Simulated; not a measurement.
# CrWN3: a trial structure relaxed, part 2 of 3

Where does this trial cell of CrWN3 go when cell and atoms are let free?

DFT PBE, scalar-relativistic, plane waves, PAW. Earlier steps stand in the parts before.

### 4 Final relaxation

The end of the coarse run is made exact in the group found at a tolerance of 0.06 Å and reduced to its primitive cell.

The input, input.yaml:

```yaml
crystal:
  lattice:
    - [3.9479693617, 0.0, 0.0]
    - [0.0, 3.9479693617, 0.0]
    - [0.0, 0.0, 3.9479693617]
  atoms:
    - { symbol: Cr, position: [0.0, 0.0, 0.0], spin: 4.14 }
    - { symbol: W, position: [0.5, 0.5, 0.5] }
    - { symbol: "N", position: [0.5, 0.5, 0.0], spin: -0.46 }
    - { symbol: "N", position: [0.5, 0.0, 0.5], spin: -0.46 }
    - { symbol: "N", position: [0.0, 0.5, 0.5], spin: -0.46 }
basis:
  ecutwfc: 420
kpoints:
  mp_grid: { grid: [10, 10, 10] }
hamiltonian:
  xc: pbe
scf:
  occupations: { method: gaussian, width: 0.1 }
output:
  forces: true
  stress: true
  eigenvalues: true
  populations: true
magnetization:
  spin_polarized: true
relax:
  adjacent_minimum: "off"
  f_tol: 0.01
  max_steps: 80
  cell: { stress_tol: 0.05 }
```

The run is started by

```sh
$ dft run input.yaml --threads 1 --pin off --max-ram 2560MiB --backend cpu --events-out ev --progress --plain --runs-dir out
```

The program printed:

```text
Warning: RAYON_NUM_THREADS=1 ignored (pool sized by the plan → 1); use --threads N
Engine: dft, x86_64-unknown-linux-gnu
Pseudopotentials: kind: paw
Pseudopotential: Cr, paw, valence charge 14, recommended cutoff 420 eV (normal), Cr.paw
Pseudopotential: W, paw, valence charge 14, recommended cutoff 420 eV (normal), W.paw
Pseudopotential: N, paw, valence charge 5, recommended cutoff 420 eV (normal), N.paw
Functional definition: PBE
  parameter kappa = 0.804
  parameter beta = 0.06672455060314922
  exchange = pbe_x(kappa = kappa, mu = beta*pi^2/3)
  correlation = pbe_c(beta = beta)
Crystal: 5 atoms, lattice volume = 61.535 Å³
Basis set: ecut = 420 eV, 1213 PW (Γ), exchange–correlation on 54×54×54 points (8 copies of the dense FFT grid, shifted against one another)
Bands: 30, of which v1, the nominal top of the filled ones, is band 22 counted from 1 (21 counted from 0)
Symmetry: 48 space group operations
Space group: Pm-3m (ITA 221), of the structure as read, at distance tolerance 3.9e-5 Å
Magnetic group: BNS 221.92 (UNI 1594), of the structure as read, at distance tolerance 3.9e-5 Å
k-points: 56 of 1000
Non-local potential: Cr, projectors of the file, l = 0: 3, l = 1: 2, l = 2: 3, l = 3: 1
Non-local potential: W, projectors of the file, l = 0: 3, l = 1: 2, l = 2: 2, l = 3: 1
Non-local potential: N, projectors of the file, l = 0: 2, l = 1: 2, l = 2: 1
PAW form: soft (Blöchl's): semilocal exchange-correlation on the pseudo side does not see the compensation charge
PAW one-centre angular grid: Cr, 590 points (default); XC on 64 Gauss nodes
PAW one-centre angular grid: W, 590 points (default); XC on 64 Gauss nodes
PAW one-centre angular grid: N, 110 points (default); XC on 64 Gauss nodes
Initial density: superposition of atomic densities (chi_scale 0.1, normalization cell, long waves kept (reshape's long-wave potential 0.03 eV rms))
Starting moments: Σ|m| = 5.52 μB on 4 of 5 sites
Initial wavefunctions: pseudopotential atomic-orbital guess
Functional: x = pbe(κ = 0.804, μ = 0.2195149727645171), c = pbe(β = 0.06672455060314922)
SCF iter   1: F=—  HF=-14905.192772 eV  |F-HF|=—  |Δ(HF+E_count)|=         —  Δρ=1.00e-1 (↑1.00e-1 ↓4.30e-2)  dr2=1.20e1  dr2_m=7.42e-1  M=3.469 μB ∫|m|=5.323 μB  β_m=0.30  ethr=3.10e-3  ⟨swp⟩=4.9  Hψ=12078  notcnv=0  defer=10
Mixer restart at iter 1: flushing history
preconditioner: auto → Kerker (q_TF=auto, 2.570 Å⁻¹)  [metal: Δε(μ)=0.003 eV  Ē_g=8.796 eV  σ=0.100 eV  W_gap=0.01  n_scr=18 (ndim 8)  ℏωp=24.6 eV  f_vac=0.000  D(μ)=3.00/eV (n_scr^D=26)]
spin=Collinear: Kerker preconditioning applied to the charge; magnetization (m = ρ↑ − ρ↓) channel mixes plain (no charge-response kernel on spin).
SCF iter   2: F=—  HF=-14907.066554 eV  |F-HF|=—  |Δ(HF+E_count)|=    1.87e0  Δρ=4.46e-2 (↑4.46e-2 ↓2.86e-2)  dr2=2.73e0  dr2_m=1.28e-1  M=3.345 μB ∫|m|=5.324 μB  β_m=0.39  ethr=3.10e-3  ⟨swp⟩=2.5  Hψ=7517  notcnv=0  defer=133
SCF iter   3: F=—  HF=-14910.301075 eV  |F-HF|=—  |Δ(HF+E_count)|=    3.23e0  Δρ=1.94e-2 (↑1.94e-2 ↓1.86e-2)  dr2=7.06e-1  dr2_m=1.82e-2  M=3.154 μB ∫|m|=5.311 μB  β_m=0.70  ethr=3.10e-3  ⟨swp⟩=2.3  Hψ=5969  notcnv=0  defer=142
SCF iter   4: F=—  HF=-14911.934871 eV  |F-HF|=—  |Δ(HF+E_count)|=    1.63e0  Δρ=1.56e-2 (↑1.56e-2 ↓8.98e-3)  dr2=5.11e-1  dr2_m=1.36e-2  M=2.954 μB ∫|m|=5.305 μB  β_m=0.85  ethr=1.64e-3  ⟨swp⟩=2.8  Hψ=6113  notcnv=0  defer=138
SCF iter   5: F=—  HF=-14911.898132 eV  |F-HF|=—  |Δ(HF+E_count)|=   3.67e-2  Δρ=6.58e-3 (↑6.58e-3 ↓4.01e-3)  dr2=1.74e-2  dr2_m=1.12e-2  M=2.968 μB ∫|m|=5.442 μB  β_m=0.92  ethr=1.19e-3  ⟨swp⟩=2.0  Hψ=5166  notcnv=0  defer=153
SCF iter   6: F=—  HF=-14911.904583 eV  |F-HF|=—  |Δ(HF+E_count)|=         —  Δρ=7.05e-3 (↑7.05e-3 ↓2.35e-3)  dr2=6.41e-2  dr2_m=3.42e-3  M=2.963 μB ∫|m|=5.663 μB  β_m=0.92  ethr=4.04e-5  ⟨swp⟩=2.0  Hψ=6186  notcnv=0  defer=153
Mixer restart at iter 6: flushing history
SCF iter   7: F=—  HF=-14911.919922 eV  |F-HF|=—  |Δ(HF+E_count)|=   1.53e-2  Δρ=6.09e-3 (↑6.09e-3 ↓1.85e-3)  dr2=1.17e-2  dr2_m=5.97e-3  M=2.952 μB ∫|m|=5.610 μB  β_m=0.75  ethr=4.04e-5  ⟨swp⟩=2.0  Hψ=6525  notcnv=0  defer=153
SCF iter   8: F=—  HF=-14911.916943 eV  |F-HF|=—  |Δ(HF+E_count)|=   2.98e-3  Δρ=8.51e-4 (↑7.26e-4 ↓8.51e-4)  dr2=2.16e-3  dr2_m=4.84e-5  M=2.957 μB ∫|m|=5.647 μB  β_m=0.80  ethr=2.73e-5  ⟨swp⟩=2.0  Hψ=6604  notcnv=0  defer=153
SCF iter   9: F=—  HF=-14911.916733 eV  |F-HF|=—  |Δ(HF+E_count)|=   2.10e-4  Δρ=1.34e-3 (↑1.34e-3 ↓2.74e-4)  dr2=7.59e-4  dr2_m=2.80e-4  M=2.954 μB ∫|m|=5.629 μB  β_m=0.83  ethr=5.02e-6  ⟨swp⟩=1.5  Hψ=3801  notcnv=0  defer=153
SCF iter  10: F=—  HF=-14911.917009 eV  |F-HF|=—  |Δ(HF+E_count)|=   2.77e-4  Δρ=1.05e-3 (↑1.05e-3 ↓1.58e-4)  dr2=6.76e-4  dr2_m=1.45e-4  M=2.953 μB ∫|m|=5.626 μB  β_m=0.92  ethr=1.77e-6  ⟨swp⟩=1.0  Hψ=3366  notcnv=0  defer=153
SCF iter  11: F=—  HF=-14911.917029 eV  |F-HF|=—  |Δ(HF+E_count)|=   1.93e-5  Δρ=1.98e-4 (↑1.98e-4 ↓3.53e-5)  dr2=2.15e-5  dr2_m=5.06e-6  M=2.954 μB ∫|m|=5.631 μB  β_m=0.82  ethr=1.57e-6  ⟨swp⟩=2.2  Hψ=4691  notcnv=0  defer=153
SCF iter  12: F=—  HF=-14911.915952 eV  |F-HF|=—  |Δ(HF+E_count)|=   1.08e-3  Δρ=1.81e-5 (↑1.81e-5 ↓1.67e-5)  dr2=4.22e-7  dr2_m=1.51e-8  M=2.955 μB ∫|m|=5.632 μB  β_m=0.91  ethr=5.01e-8  ⟨swp⟩=2.1  Hψ=5505  notcnv=0  defer=153
SCF iter  13: F=—  HF=-14911.915952 eV  |F-HF|=—  |Δ(HF+E_count)|=   8.30e-9  Δρ=2.41e-6 (↑2.41e-6 ↓1.95e-6)  dr2=4.74e-9  dr2_m=5.78e-10  M=2.955 μB ∫|m|=5.632 μB  β_m=0.91  ethr=9.82e-10  ⟨swp⟩=2.3  Hψ=5028  notcnv=0  defer=153
SCF iter  14: F=-14911.915952 eV  HF=-14911.915952 eV  |F-HF|=1.41e-8  |Δ(HF+E_count)|=   9.61e-9  Δρ=4.11e-6 (↑4.11e-6 ↓1.11e-6)  dr2=1.68e-8  dr2_m=1.82e-9  M=2.955 μB ∫|m|=5.632 μB  ethr=1.10e-11  ⟨swp⟩=7.1  Hψ=11613  notcnv=0
SCF 1 converged in 14 iterations: F = -14911.915952 eV  dr2 = 1.68e-8
relax step   1: F+E_penalty+E_count = -14911.91595164 eV  Δ(F+E_penalty+E_count) = +0.000e0 eV  max|allowed force component| = 1.674e-28 eV/Å  Δτ_max = 0.0000 Å  P = -0.591 GPa  Ω = 61.535 Å³  (14 SCF iters, dr2 threshold 1.00e-7 eV, accepted)
Crystal: 5 atoms, lattice volume = 61.337 Å³
Initial density: handed on by an earlier stage of this run
Starting moments: Σ|m| = 5.52 μB on 4 of 5 sites; this step starts from the density that it was given
Initial wavefunctions: those handed on with the density
iter 1 solved again at ethr=3.59e-7 eV; its pass at ethr=3.10e-3 eV (dr2=1.54e-4 eV) is discarded
SCF iter   1: F=—  HF=-14911.916701 eV  |F-HF|=—  |Δ(HF+E_count)|=         —  Δρ=4.11e-4 (↑4.11e-4 ↓2.65e-4)  dr2=1.38e-4  dr2_m=3.28e-5  M=2.955 μB ∫|m|=5.620 μB  β_m=0.65  ethr=3.59e-7  ⟨swp⟩=2.1  Hψ=15457  notcnv=0
preconditioner: auto → none  [metal: Δε(μ)=0.016 eV  Ē_g=8.862 eV  σ=0.100 eV  W_gap=0.09  n_scr=6 (ndim 8)  ℏωp=24.6 eV  f_vac=0.000  D(μ)=2.03/eV (n_scr^D=18)]
SCF iter   2: F=—  HF=-14911.916814 eV  |F-HF|=—  |Δ(HF+E_count)|=   1.13e-4  Δρ=1.40e-4 (↑1.40e-4 ↓1.40e-4)  dr2=5.84e-5  dr2_m=2.29e-6  M=2.955 μB ∫|m|=5.620 μB  β_m=0.40  ethr=3.22e-7  ⟨swp⟩=2.0  Hψ=4896  notcnv=0
SCF iter   3: F=—  HF=-14911.916805 eV  |F-HF|=—  |Δ(HF+E_count)|=   9.07e-6  Δρ=1.05e-4 (↑1.05e-4 ↓8.79e-5)  dr2=2.55e-6  dr2_m=4.07e-6  M=2.955 μB ∫|m|=5.619 μB  β_m=0.43  ethr=1.36e-7  ⟨swp⟩=2.4  Hψ=5260  notcnv=0
SCF iter   4: F=—  HF=-14911.916809 eV  |F-HF|=—  |Δ(HF+E_count)|=   4.38e-6  Δρ=4.57e-5 (↑4.57e-5 ↓3.75e-5)  dr2=7.47e-7  dr2_m=7.34e-7  M=2.955 μB ∫|m|=5.619 μB  β_m=0.52  ethr=5.92e-9  ⟨swp⟩=2.2  Hψ=5273  notcnv=0
SCF iter   5: F=—  HF=-14911.916812 eV  |F-HF|=—  |Δ(HF+E_count)|=   2.70e-6  Δρ=1.07e-5 (↑8.38e-6 ↓1.07e-5)  dr2=5.99e-8  dr2_m=2.44e-8  M=2.955 μB ∫|m|=5.619 μB  β_m=0.52  ethr=1.74e-9  ⟨swp⟩=2.4  Hψ=5400  notcnv=0
SCF iter   6: F=-14911.916812 eV  HF=-14911.916812 eV  |F-HF|=3.31e-7  |Δ(HF+E_count)|=   3.92e-8  Δρ=1.77e-5 (↑1.77e-5 ↓4.51e-6)  dr2=3.78e-7  dr2_m=3.17e-8  M=2.955 μB ∫|m|=5.619 μB  ethr=1.39e-10  ⟨swp⟩=1.6  Hψ=9590  notcnv=0
SCF 2 converged in 6 iterations: F = -14911.916812 eV  dr2 = 3.78e-7
relax step   2: F+E_penalty+E_count = -14911.91681186 eV  Δ(F+E_penalty+E_count) = -8.602e-4 eV  max|allowed force component| = 8.814e-29 eV/Å  Δτ_max = 0.0000 Å  P = +0.124 GPa  Ω = 61.337 Å³  energy of the carried Pulay correction = +5.724e-4 eV  (6 SCF iters, dr2 threshold 5.00e-7 eV, accepted)
Crystal: 5 atoms, lattice volume = 61.371 Å³
iter 1 solved again at ethr=1.04e-8 eV; its pass at ethr=3.10e-3 eV (dr2=4.48e-6 eV) is discarded
SCF iter   1: F=—  HF=-14911.916724 eV  |F-HF|=—  |Δ(HF+E_count)|=         —  Δρ=6.85e-5 (↑6.85e-5 ↓4.85e-5)  dr2=4.04e-6  dr2_m=9.26e-7  M=2.955 μB ∫|m|=5.621 μB  β_m=0.65  ethr=1.04e-8  ⟨swp⟩=2.2  Hψ=15429  notcnv=0
preconditioner: auto → none  [metal: Δε(μ)=0.016 eV  Ē_g=8.857 eV  σ=0.100 eV  W_gap=0.09  n_scr=6 (ndim 8)  ℏωp=24.6 eV  f_vac=0.000  D(μ)=2.03/eV (n_scr^D=18)]
SCF iter   2: F=—  HF=-14911.916727 eV  |F-HF|=—  |Δ(HF+E_count)|=   2.98e-6  Δρ=2.31e-5 (↑2.31e-5 ↓2.29e-5)  dr2=1.83e-6  dr2_m=4.30e-8  M=2.955 μB ∫|m|=5.621 μB  β_m=0.40  ethr=9.39e-9  ⟨swp⟩=2.0  Hψ=4896  notcnv=0
SCF iter   3: F=—  HF=-14911.916727 eV  |F-HF|=—  |Δ(HF+E_count)|=   2.21e-7  Δρ=1.76e-5 (↑1.76e-5 ↓1.43e-5)  dr2=7.25e-8  dr2_m=1.08e-7  M=2.955 μB ∫|m|=5.621 μB  β_m=0.42  ethr=4.25e-9  ⟨swp⟩=2.4  Hψ=5225  notcnv=0
SCF iter   4: F=—  HF=-14911.916727 eV  |F-HF|=—  |Δ(HF+E_count)|=   1.15e-7  Δρ=7.01e-6 (↑7.01e-6 ↓6.25e-6)  dr2=1.87e-8  dr2_m=1.77e-8  M=2.955 μB ∫|m|=5.621 μB  β_m=0.51  ethr=1.69e-10  ⟨swp⟩=2.2  Hψ=5338  notcnv=0
SCF iter   5: F=-14911.916727 eV  HF=-14911.916727 eV  |F-HF|=5.22e-10  |Δ(HF+E_count)|=   7.86e-8  Δρ=1.17e-6 (↑1.13e-6 ↓1.17e-6)  dr2=1.49e-9  dr2_m=1.44e-10  M=2.955 μB ∫|m|=5.621 μB  ethr=4.35e-11  ⟨swp⟩=2.2  Hψ=11069  notcnv=0
SCF 3 converged in 5 iterations: F = -14911.916727 eV  dr2 = 1.49e-9
relax step   3: F+E_penalty+E_count = -14911.91672675 eV  Δ(F+E_penalty+E_count) = +8.511e-5 eV  max|allowed force component| = 3.602e-30 eV/Å  Δτ_max = 0.0000 Å  P = +0.001 GPa  Ω = 61.371 Å³  energy of the carried Pulay correction = +4.734e-4 eV  (5 SCF iters, dr2 threshold 3.82e-8 eV, accepted)
Initial wavefunctions: pseudopotential atomic-orbital guess (no wavefunctions were taken with the density)
iter 1 solved again at ethr=1.84e-8 eV; its pass at ethr=3.10e-3 eV (dr2=7.91e-6 eV) is discarded
SCF iter   1: F=—  HF=-14911.916221 eV  |F-HF|=—  |Δ(HF+E_count)|=         —  Δρ=1.23e-5 (↑1.23e-5 ↓1.16e-5)  dr2=2.65e-7  dr2_m=2.15e-9  M=2.955 μB ∫|m|=5.621 μB  β_m=0.65  ethr=1.84e-8  ⟨swp⟩=3.3  Hψ=22544  notcnv=0
preconditioner: auto → none  [metal: Δε(μ)=0.016 eV  Ē_g=8.858 eV  σ=0.100 eV  W_gap=0.09  n_scr=6 (ndim 8)  ℏωp=24.6 eV  f_vac=0.000  D(μ)=2.03/eV (n_scr^D=18)]
SCF iter   2: F=—  HF=-14911.916216 eV  |F-HF|=—  |Δ(HF+E_count)|=   4.85e-6  Δρ=1.53e-5 (↑1.53e-5 ↓1.35e-5)  dr2=5.99e-7  dr2_m=2.98e-9  M=2.955 μB ∫|m|=5.621 μB  β_m=0.30  ethr=6.16e-10  ⟨swp⟩=2.1  Hψ=5554  notcnv=0
SCF iter   3: F=—  HF=-14911.916217 eV  |F-HF|=—  |Δ(HF+E_count)|=   9.81e-8  Δρ=4.60e-6 (↑3.75e-6 ↓4.60e-6)  dr2=1.17e-8  dr2_m=5.56e-10  M=2.955 μB ∫|m|=5.621 μB  β_m=0.60  ethr=6.16e-10  ⟨swp⟩=2.0  Hψ=4764  notcnv=0
SCF iter   4: F=—  HF=-14911.916217 eV  |F-HF|=—  |Δ(HF+E_count)|=   1.56e-7  Δρ=2.45e-6 (↑2.45e-6 ↓1.99e-6)  dr2=1.24e-8  dr2_m=1.98e-10  M=2.955 μB ∫|m|=5.621 μB  β_m=0.53  ethr=2.71e-11  ⟨swp⟩=2.0  Hψ=5632  notcnv=0
SCF iter   5: F=—  HF=-14911.916217 eV  |F-HF|=—  |Δ(HF+E_count)|=   1.49e-8  Δρ=1.05e-6 (↑1.05e-6 ↓7.57e-7)  dr2=1.66e-9  dr2_m=4.30e-11  M=2.955 μB ∫|m|=5.621 μB  β_m=0.72  ethr=2.71e-11  ⟨swp⟩=2.1  Hψ=4628  notcnv=0
SCF iter   6: F=—  HF=-14911.916217 eV  |F-HF|=—  |Δ(HF+E_count)|=   5.93e-9  Δρ=3.22e-7 (↑3.22e-7 ↓1.17e-7)  dr2=1.79e-10  dr2_m=1.01e-11  M=2.955 μB ∫|m|=5.621 μB  β_m=0.69  ethr=3.86e-12  ⟨swp⟩=2.1  Hψ=5033  notcnv=0
SCF iter   7: F=—  HF=-14911.916217 eV  |F-HF|=—  |Δ(HF+E_count)|=  2.40e-10  Δρ=2.06e-7 (↑2.06e-7 ↓8.07e-8)  dr2=3.44e-11  dr2_m=7.48e-12  M=2.955 μB ∫|m|=5.621 μB  β_m=0.84  ethr=1.00e-12  ⟨swp⟩=2.2  Hψ=4448  notcnv=0
SCF iter   8: F=—  HF=-14911.916217 eV  |F-HF|=—  |Δ(HF+E_count)|=  6.55e-11  Δρ=8.46e-8 (↑8.46e-8 ↓4.49e-8)  dr2=9.93e-12  dr2_m=1.48e-12  M=2.955 μB ∫|m|=5.621 μB  β_m=0.87  ethr=1.00e-12  ⟨swp⟩=1.5  Hψ=3554  notcnv=0
SCF iter   9: F=-14911.916217 eV  HF=-14911.916217 eV  |F-HF|=5.46e-12  |Δ(HF+E_count)|=  5.46e-12  Δρ=1.93e-8 (↑1.93e-8 ↓1.78e-8)  dr2=1.82e-13  dr2_m=1.18e-13  M=2.955 μB ∫|m|=5.621 μB  ethr=1.00e-12  ⟨swp⟩=2.9  Hψ=9962  notcnv=0
SCF 4 converged in 9 iterations: F = -14911.916217 eV  dr2 = 1.82e-13
relax step   4: F+E_penalty+E_count = -14911.91621673 eV  Δ(F+E_penalty+E_count) = +5.100e-4 eV  max|allowed force component| = 4.049e-30 eV/Å  Δτ_max = 0.0000 Å  P = -0.011 GPa  Ω = 61.371 Å³  stress off target by 1.08e-2 GPa  SCF on the basis re-selected at this cell (its energy is not comparable with the rows above)  (9 SCF iters)
basis re-selected at this cell: Δ(F+E_penalty+E_count) = +5.100e-4 eV, ΔP = -0.012 GPa vs the last step (what re-selecting the basis moved, of the pressure what is left beyond the Pulay correction that the steps carried, after the strain that the cell walked since its last selection, with what the two solves' SCF thresholds leave and, on support functions, any second-order correction that the steps lacked; it is no measure of the basis error at this ecutwfc). This SCF's stress stands 1.08e-2 GPa from its target on what of the cell is left free (relax.cell.stress_tol is 5.00e-2 GPa) and its largest allowed force component is 4.05e-30 eV/Å (relax.f_tol is 1.00e-2 eV/Å): within both
SCF converged after 9 iterations
Magnetization: 2.9550 μB (22.9775 up, 20.0225 down)
Absolute magnetization: 5.6211 μB (∫|ρ↑−ρ↓|, with the PAW one-centre terms)
Spin contamination: 0.9516 ħ² per cell (⟨S²⟩ above its minimum at these occupations)
Per-site moments (μB) at R_I (Å): [(3.7583012319102145, 1.1505270680377075), (0.1269422015049974, 0.8135454917481393), (-0.3739088480040943, 0.8135454917481393), (-0.3739088480040942, 0.8135454917481393), (-0.37390884800409374, 0.8135454917481393)]
Free energy (F): -14911.916217 eV
Harris-Foulkes:  -14911.916217 eV  (|F-HF|=5.46e-12)
Internal energy: -14911.906065 eV  (E = F + TS)
E sigma→0 (E₀):  -14911.911141 eV
Entropy (-TS):   -0.010152 eV (-2.030 meV/atom)
Fermi energy:    11.746853 eV
--- Per-component energies (eV) ---
  E_band       = -419.356609
  E_kinetic    = 1173.202229
  E_local      = -3073.448449  (includes V_loc(G=0)·N_el)
  E_nonlocal   = 222.328909
  E_hartree    = 1161.315389
  E_xc         = -580.690462
  E_vxc        = -637.385670  (∫ρ·V_xc dr)
  E_paw        = -10142.650732  (= ΣΔE_a)
  E_vpaw       = -426.684997  (= ΣTr[D̂ρ^β])
  E_aug_tail   = 0.000566  (compensation charges beyond the density's cutoff)
  E_ewald      = -3671.963515
  E_smearing   = -0.010152  (= −TS)
  E_closure    = 0.000000  (closes the sum)
  Σ components = -14911.916217   (vs F -14911.916217, Δ=0.00e0)
--- Forces (eV/Å), atoms counted from 1 ---
  atom   1  Cr     0.00000000     0.00000000     0.00000000
  atom   2  W      0.00000000    -0.00000000    -0.00000000
  atom   3  N     -0.00000000    -0.00000000    -0.00000000
  atom   4  N     -0.00000000    -0.00000000    -0.00000000
  atom   5  N      0.00000000     0.00000000    -0.00000000
  max |Σ_I F_I| component: 8.15e-30 eV/Å
--- Stress (GPa, compression-positive) ---
       -0.010789      -0.000000      -0.000000
       -0.000000      -0.010789       0.000000
       -0.000000       0.000000      -0.010789
  P = ⅓ Tr σ = -0.0108 GPa (-0.108 kbar)
--- Band table (eV; the first three rows and the last of 112) ---
  k-point 0 ↑: bands = ["-62.8479", "-61.0080", "-32.3783", "-32.3783", "-32.3783", "-27.1743", "-27.1743", "-27.1743", "-3.7381", "-1.9820", "-1.9820", "8.3802", "8.3802", "8.3802", "10.2854", "10.2854", "10.2854", "10.4664", "10.4664", "11.0636", "11.0636", "11.0636", "11.6912", "11.6912", "11.6912", "11.9839", "11.9839", "11.9839", "13.3934", "17.2097"]
  k-point 1 ↑: bands = ["-62.8479", "-61.0080", "-32.3786", "-32.3783", "-32.3783", "-27.1774", "-27.1741", "-27.1741", "-3.6694", "-1.9747", "-1.9288", "8.1082", "8.3382", "8.3382", "9.8811", "9.8811", "10.1554", "10.3163", "10.5020", "11.1055", "11.2301", "11.2301", "11.3531", "11.5192", "11.5192", "11.9489", "12.6090", "12.6090", "13.7198", "17.2081"]
  k-point 2 ↑: bands = ["-62.8479", "-61.0079", "-32.3793", "-32.3782", "-32.3782", "-27.1853", "-27.1735", "-27.1735", "-3.4920", "-1.9554", "-1.7664", "7.4084", "8.2257", "8.2257", "9.2894", "9.2894", "9.6988", "10.0037", "10.4042", "10.6137", "11.1438", "11.1438", "11.7527", "11.7927", "11.7927", "11.8502", "13.6043", "13.6043", "14.4638", "17.2040"]
  k-point 55 ↓: bands = ["-62.7307", "-57.0798", "-28.5023", "-28.5023", "-28.5023", "-27.0452", "-27.0452", "-27.0452", "-1.4416", "-1.4416", "-1.4416", "5.1391", "5.4052", "5.4052", "5.4354", "5.4354", "5.4354", "11.7362", "11.7362", "11.7362", "14.2282", "14.2282", "14.2282", "14.5929", "14.5929", "15.2915", "16.3815", "16.3815", "16.3815", "22.5837"]
--- Relaxed structure (3 steps of the walk, 3 accepted, 1 SCFs on fresh bases) ---
  F+E_penalty+E_count = -14911.91621673 eV   max|allowed force component| = 4.049e-30 eV/Å   (the final SCF, on the basis selected at the relaxed cell)
  cell:  # Å, volume = 61.3711 Å³
    - [3.9444629902940087, 5.7777898331617076e-34, -1.6049416203226965e-35]
    - [5.617295671129438e-34, 3.9444629902940087, 0.0]
    - [1.6049416203226965e-35, 0.0, 3.9444629902940087]
  atoms:
    - { symbol: Cr, position: [-7.52068145824597e-36, -5.284803186775965e-36, -1.0163083051114758e-36] }
    - { symbol: W, position: [0.5, 0.5, 0.5] }
    - { symbol: N, position: [0.5, 0.5, -1.0163083051706323e-36] }
    - { symbol: N, position: [0.5, -3.252186576517337e-36, 0.5] }
    - { symbol: N, position: [2.6424015933531357e-36, 0.5, 0.5] }
--- Löwdin populations: 5 sites ---
  site symbol       q [e]    m [muB]
     0     Cr     12.9822     4.0666
     1      W     12.6952     0.3232
     2      N      5.7161    -0.4879
     3      N      5.7161    -0.4879
     4      N      5.7161    -0.4879
  spilling = 0.004051 (of n_electrons = 43.000000)
```

Run time: 29 s. Hardware: 1 thread of Intel Xeon Gold 6455B (Sapphire Rapids), shared host; peak memory 0.52 GiB.

The steps of the relaxation:

| step | E - E(step 1) (eV/cell) | largest force component (eV/Å) | pressure (GPa) | volume (Å³) |
| --- | --- | --- | --- | --- |
| 1 | 0.0000 | 0.0000 | -0.59 | 61.53 |
| 2 | -0.0009 | 0.0000 | 0.12 | 61.34 |
| 3 | -0.0008 | 0.0000 | 0.00 | 61.37 |
| 4 | -0.0003 | 0.0000 | -0.01 | 61.37 |

Step 1 is the start. Step 4 repeats the geometry before it on a plane-wave basis chosen anew for that cell, so its energy need not be comparable with the rows above.

|  | before | after | change |
| --- | --- | --- | --- |
| a (Å) | 3.948 | 3.944 | -0.1 % |
| b (Å) | 3.948 | 3.944 | -0.1 % |
| c (Å) | 3.948 | 3.944 | -0.1 % |
| volume (Å³/atom) | 12.31 | 12.27 | -0.3 % |
| shortest distance (Å) | 1.974 | 1.972 | -0.1 % |
| space group (0.01 Å) | Pm-3m | Pm-3m | same |

The run keeps the 48 symmetry operations of the start, so it could not have lowered the symmetry.

Per atom:

```
atom  moment in the atom's sphere (μB)  Löwdin electrons
 Cr1                              3.76             12.98
  W2                              0.13             12.70
  N3                             -0.37              5.72
  N4                             -0.37              5.72
  N5                             -0.37              5.72
```

The Löwdin counts miss 0.17 of the 43 electrons, which the atomic orbitals do not span, so they are no charges.

(Part 2 of 3 ends here.)
